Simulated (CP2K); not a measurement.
**B3LYP/6-31G(d) (spherical functions) run of CuF (fluorocopper)**

We compute the energy of CuF (fluorocopper). 

The calculation is run with CP2K 2026.2.

17 further runs of the same task are left out: 16 that didn't finish, 1 set aside as unsound or not needed.

**What was measured.**

NIST CCCBDB quotes, for the gas: dipole moment 5.77 D.

How close the calculation comes is told below.

## (1) The system as given

CuF: 2 atoms, total charge 0, spin state singlet. SMILES: `[F][Cu]`. The coordinates come from a PBE0-D4/def2-TZVP relaxation.

Bond lengths: F1–Cu2 1.765 Å.

## (2) The energy at B3LYP/6-31G(d) (spherical functions)

calc.inp

```
&GLOBAL
 PROJECT_NAME calc
 RUN_TYPE ENERGY
 PRINT_LEVEL MEDIUM
&END GLOBAL

&FORCE_EVAL
 METHOD Quickstep
 &DFT
  BASIS_SET_FILE_NAME ./6_31gs.basis
  POTENTIAL_FILE_NAME POTENTIAL
  &QS
   METHOD GAPW
   EPS_DEFAULT 1.0E-10
  &END QS
  &MGRID
   CUTOFF 280
   REL_CUTOFF 50
   NGRIDS 4
  &END MGRID
  &POISSON
   PERIODIC NONE
   POISSON_SOLVER MULTIPOLE
  &END POISSON
  &SCF
   SCF_GUESS ATOMIC
   EPS_SCF 1.0E-07
   MAX_SCF 100
   ADDED_MOS 10
   &DIAGONALIZATION
    ALGORITHM STANDARD
   &END DIAGONALIZATION
   &MIXING
    METHOD DIRECT_P_MIXING
    ALPHA 0.4
   &END MIXING
  &END SCF
  &XC
   &XC_FUNCTIONAL
    &HYB_GGA_XC_B3LYP
    &END HYB_GGA_XC_B3LYP
   &END XC_FUNCTIONAL
   &HF
    FRACTION 0.2
    &SCREENING
     EPS_SCHWARZ 1.0E-10
    &END SCREENING
    &MEMORY
     MAX_MEMORY 1050
    &END MEMORY
   &END HF
  &END XC
  &PRINT
   &MOMENTS
    PERIODIC F
    REFERENCE COM
    MAX_MOMENT 1
   &END MOMENTS
   &MO ON
    ENERGIES T
    OCCUPATION_NUMBERS T
    NDIGITS 6
    &EACH
     QS_SCF 0
    &END EACH
    ADD_LAST NUMERIC
   &END MO
   &LOWDIN ON
   &END LOWDIN
   &HIRSHFELD OFF
   &END HIRSHFELD
   &MO_MOLDEN ON
    NDIGITS 8
   &END MO_MOLDEN
  &END PRINT
 &END DFT
 &SUBSYS
  &CELL
   ABC 8.5 7.5 7.8
   PERIODIC NONE
  &END CELL
  &COORD
   F      5.001010     3.481060     4.277080
   Cu     3.498990     4.018940     3.522920
  &END COORD
  &KIND F
   BASIS_SET 6-31Gs
   POTENTIAL ALL
   LEBEDEV_GRID 194
   RADIAL_GRID 100
  &END KIND
  &KIND Cu
   BASIS_SET 6-31Gs
   POTENTIAL ALL
   LEBEDEV_GRID 194
   RADIAL_GRID 100
  &END KIND
 &END SUBSYS
&END FORCE_EVAL
```

The run is started by

```sh
OMP_NUM_THREADS=1 cp2k.psmp -i calc.inp > calc.out 2>&1
```

Standard output:

```text
CP2K| version string:                                       CP2K version 2026.2
[...]
 GLOBAL| Method name                                                        CP2K
[...]
 GLOBAL| Run type                                                         ENERGY
[...]
 DFT| Spin restricted Kohn-Sham (RKS) calculation                            RKS
 DFT| Multiplicity                                                             1
[...]
 DFT| Charge                                                                   0
[...]
 FUNCTIONAL| HYB_GGA_XC_B3LYP:
[...]
 QS| Method:                                                                GAPW
[...]
 QS| Density cutoff [a.u.]:                                                140.0
[...]
 QS| Relative density cutoff [a.u.]:                                        25.0
[...]
                             - Atoms:                                          2
[...]
                             - Spherical basis functions:                     48
[...]
 Number of electrons:                                                         38
[...]
     1 P_Mix/Diag. 0.40E+00    4.1     0.68947855     -1739.8634027700 -1.74E+03
[...]
    22 DIIS/Diag.  0.44E-07    0.9     0.00000004     -1740.0576158948  3.64E-12
  *** SCF run converged in    22 steps ***
[...]
  Overlap energy of the core charge distribution:               0.00000046892350
  Self energy of the core charge distribution:               -552.18927625429171
  Core Hamiltonian energy:                                  -1304.58772423424512
  Hartree energy:                                              84.77117018204855
  Exchange-correlation energy:                                -16.51305008366837
  Hartree-Fock Exchange energy:                               -15.15253427593237
[...]
                     Mulliken Population Analysis
 #  Atom  Element  Kind  Atomic population                           Net charge
       1     F        1          9.458639                             -0.458639
       2     Cu       2         28.541361                              0.458639
 # Total charge                             38.000000                 -0.000000
[...]
  Dipole moment [Debye]
    X= -0.3509892E+01 Y=  0.1273622E+01 Z= -0.1775113E+01  Total=      4.1343051
 ENERGY| Total FORCE_EVAL ( QS ) energy [hartree]          -1740.057615894812898
[...]
```

Run time: 24 s. Hardware: 1 thread of Arm Neoverse V1, shared host; peak memory 0.37 GiB.

## (3) What came out

At B3LYP/6-31G* (spherical functions):

```
     quantity           value
 total energy  -1740.05762 Eh
dipole moment          4.13 D
  HOMO energy        -6.05 eV
  LUMO energy        -2.96 eV
HOMO–LUMO gap         3.09 eV
```

In words: The measured dipole moment is 5.77 D (NIST CCCBDB); the computed value is 1.64 D (28 %) too low.
